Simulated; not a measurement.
# An interface of Au on TiO2, part 2 of 4

Aim: for TiO2, strain Au to the base's plane, then build the interface, and read its line-up and energy.

DFT PBE, scalar-relativistic, plane waves, PAW. The steps go on from the part before.

## 4. Variant: occupations.method methfessel_paxton, occupations.width 0.001

Input file input.yaml:

```yaml
crystal:
  lattice:
    - [5.5433321707, 0.0, 0.0]
    - [-2.6038346796, 7.1383280359, 0.0]
    - [-1.3298892408, 2.3794426786, 0.8839777135]
  atoms:
    - { symbol: Au, position: [0.0, 0.0, 0.0] }
    - { symbol: Au, position: [0.5, 0.0, 0.0] }
basis:
  ecutwfc: 420
kpoints:
  mp_grid: { grid: [7, 5, 38] }
hamiltonian:
  xc: pbe
scf:
  occupations: { method: methfessel_paxton, width: 0.001 }
output:
  forces: true
  eigenvalues: true
  stress: true
relax:
  adjacent_minimum: "off"
  f_tol: 0.01
  max_steps: 50
  cell: { fix: [a, b, gamma], stress_tol: 0.1 }
```

Command:

```sh
$ dft run input.yaml --threads 8 --pin off --max-ram 20480MiB --backend cpu --events-out ev --progress --plain --runs-dir out
```

Log, cut to the lines that bear on the results:

```text
Warning: RAYON_NUM_THREADS=8 ignored (pool sized by the plan → 8); use --threads N
[...]
Pseudopotentials: kind: paw
Pseudopotential: Au, paw, valence charge 19, recommended cutoff 420 eV (normal), Au.paw
Functional definition: PBE
[...]
Crystal: 2 atoms, lattice volume = 34.979 Å³
Basis set: ecut = 420 eV, 673 PW (Γ), FFT grids on a1+a3, a2−2a3, a3, exchange–correlation on 72×48×40 points (8 copies of the dense FFT grid, shifted against one another)
[...]
  F+E_penalty+E_count = -26298.61374612 eV   max|allowed force component| = 2.524e-29 eV/Å   (the final SCF, on the basis selected at the relaxed cell)
  cell:  # Å, volume = 35.4226 Å³
    - [5.54309250317345, 0.0005857271172647516, -0.05154331094926092]
    - [-2.6029678423310445, 7.1362095591001, 0.1864235156901931]
    - [-1.3377997721271977, 2.398775346554704, 0.9624259713658294]
  atoms:
    - { symbol: Au, position: [0.0, 0.0, 0.0] }
    - { symbol: Au, position: [0.5000000000000001, 0.0, -6.938893903907228e-18] }
```

Run time: 18 s. Hardware: 8 threads of Intel Xeon 6975P-C (Granite Rapids), shared host; peak memory 0.79 GiB.

| run | ending | energy change | pressure (GPa) | gap (eV) | force (eV/Å) | cycles | time |
| --- | --- | --- | --- | --- | --- | --- | --- |
| step 3 | converged | 0 | 3.0 | 0.00 | 0.00 | - | 25 s |
| variant | converged | +0.1 meV/atom (σ→0) | 3.1 | 0.00 | 0.00 | 28 | 18 s |

Changing the smearing hardly moves the energy: +0.1 meV/atom.

The pressure that remains comes from the held plane.

## 5. Single point of the strained film

Input file input.yaml:

```yaml
crystal:
  lattice:
    - [5.5427808762, 0.0009063212, -0.0781721952]
    - [-2.6024086244, 7.1359836192, 0.2022110915]
    - [-1.3418338215, 2.3990794175, 0.9706770995]
  atoms:
    - { symbol: Au, position: [0.0, 0.0, 0.0] }
    - { symbol: Au, position: [0.5, 0.0, 0.0] }
basis:
  ecutwfc: 420
kpoints:
  mp_grid: { grid: [7, 5, 38] }
hamiltonian:
  xc: pbe
scf:
  occupations: { method: gaussian, width: 0.1 }
output:
  forces: true
  stress: true
  eigenvalues: true
```

Command:

```sh
$ dft run input.yaml --threads 8 --pin off --max-ram 20480MiB --backend cpu --events-out ev --progress --plain --runs-dir out
```

Log, cut to the lines that bear on the results:

```text
[...]
SCF converged after 6 iterations
Free energy (F): -26298.615178 eV
[...]
E sigma→0 (E₀):  -26298.613874 eV
Entropy (-TS):   -0.002608 eV (-1.304 meV/atom)
Fermi energy:    19.595930 eV
[...]
--- Forces (eV/Å), atoms counted from 1 ---
  atom   1  Au     0.00000000     0.00000000     0.00000000
  atom   2  Au     0.00000000     0.00000000     0.00000000
[...]
--- Stress (GPa, compression-positive) ---
        7.663651       0.044889      -0.110474
        0.044889       1.269931       0.013778
       -0.110474       0.013778       0.005565
  P = ⅓ Tr σ = 2.9797 GPa (29.797 kbar)
--- Band table (eV; the first three rows and the last of 666) ---
  k-point 0: bands = ["-85.7439", "-85.7313", "-37.3355", "-37.1511", "-37.1133", "-37.1086", "-37.1036", "-37.0969", "10.1140", "12.6869", "14.4934", "14.6767", "15.1361", "15.3836", "15.6069", "16.0948", "16.9406", "17.4070", "17.8914", "19.0537", "22.9917", "33.0161", "34.0502"]
[...]
```

Wall time 2.6 s (8 threads of Intel Xeon 6975P-C (Granite Rapids), shared host); peak memory 0.7 GiB.

## 6. Changing settings: symmetry.detect false, n_extra_bands 4

Edit input.yaml of step 5 so:

```diff
@@ -8,2 +8,3 @@
     - { symbol: Au, position: [0.5, 0.0, 0.0] }
+  symmetry: { detect: false }
 basis:
@@ -16,5 +17,6 @@
   occupations: { method: gaussian, width: 0.1 }
+  n_extra_bands: 4
 output:
   forces: true
+  eigenvalues: true
   stress: true
-  eigenvalues: true
```

Command:

```sh
$ dft run input.yaml --threads 8 --pin off --max-ram 20480MiB --backend cpu --events-out ev --progress --plain --runs-dir out
```

Log, cut to the lines that bear on the results:

```text
Warning: RAYON_NUM_THREADS=8 ignored (pool sized by the plan → 8); use --threads N
[...]
scf.n_extra_bands = 4 over 19 filled bands (N_el = 38.0): the run solves 23 bands
[...]
[... 3 set-up lines as earlier in the session ...]
[...]
Crystal: 2 atoms, lattice volume = 35.446 Å³
[...]
Entropy (-TS):   -0.002608 eV (-1.304 meV/atom)
Fermi energy:    19.595930 eV
[...]
--- Forces (eV/Å), atoms counted from 1 ---
  atom   1  Au    -0.00000000     0.00000000    -0.00000001
  atom   2  Au    -0.00000001    -0.00000001     0.00000000
[...]
--- Stress (GPa, compression-positive) ---
        7.663650       0.044888      -0.110474
        0.044888       1.269931       0.013778
       -0.110474       0.013779       0.005565
  P = ⅓ Tr σ = 2.9797 GPa (29.797 kbar)
--- Band table (eV; the first three rows and the last of 666) ---
[... band rows left out ...]
[...]
```

Run time: 4.6 s. Hardware: 8 threads of Intel Xeon 6975P-C (Granite Rapids), shared host; peak memory 0.82 GiB.

| run | ending | energy change | pressure (GPa) | gap (eV) | force (eV/Å) | cycles | time |
| --- | --- | --- | --- | --- | --- | --- | --- |
| step 5 | converged | 0 | 3.0 | 0.00 | 0.00 | 6 | 2.6 s |
| variant | converged | 0.0 meV/atom | 3.0 | 0.00 | 0.00 | 6 | 4.6 s |

Energy and cycle count are those of the reference, so the change (use of symmetry) left the result and the number of cycles as they were. Cost: 4.6 s against 2.6 s.

## 7. The interface cell

12 atoms of Au (211) lie on 24 atoms of TiO2 (101), repeated as a superlattice. The planes that meet are O and Au at one interface, O and Au at the other. The film is shifted by (0, 0) of the plane's vectors.

The stack as built. Its planes from the bottom up:

| plane | atoms per cell | height over the lowest (Å) |
| --- | --- | --- |
| 1 | O2 | 0.00 |
| 2 | Ti2O2 | 0.81 |
| 3 | Ti2O2 | 1.54 |
| 4 | O2 | 2.35 |
| 5 | O2 | 3.54 |
| 6 | Ti2O2 | 4.34 |
| 7 | Ti2O2 | 5.08 |
| 8 | O2 | 5.88 |
| 9 | Au2 | 7.95 |
| 10 | Au2 | 8.85 |
| 11 | Au2 | 9.74 |
| 12 | Au2 | 10.64 |
| 13 | Au2 | 11.54 |
| 14 | Au2 | 12.43 |

(Continued in part 3 of 4.)
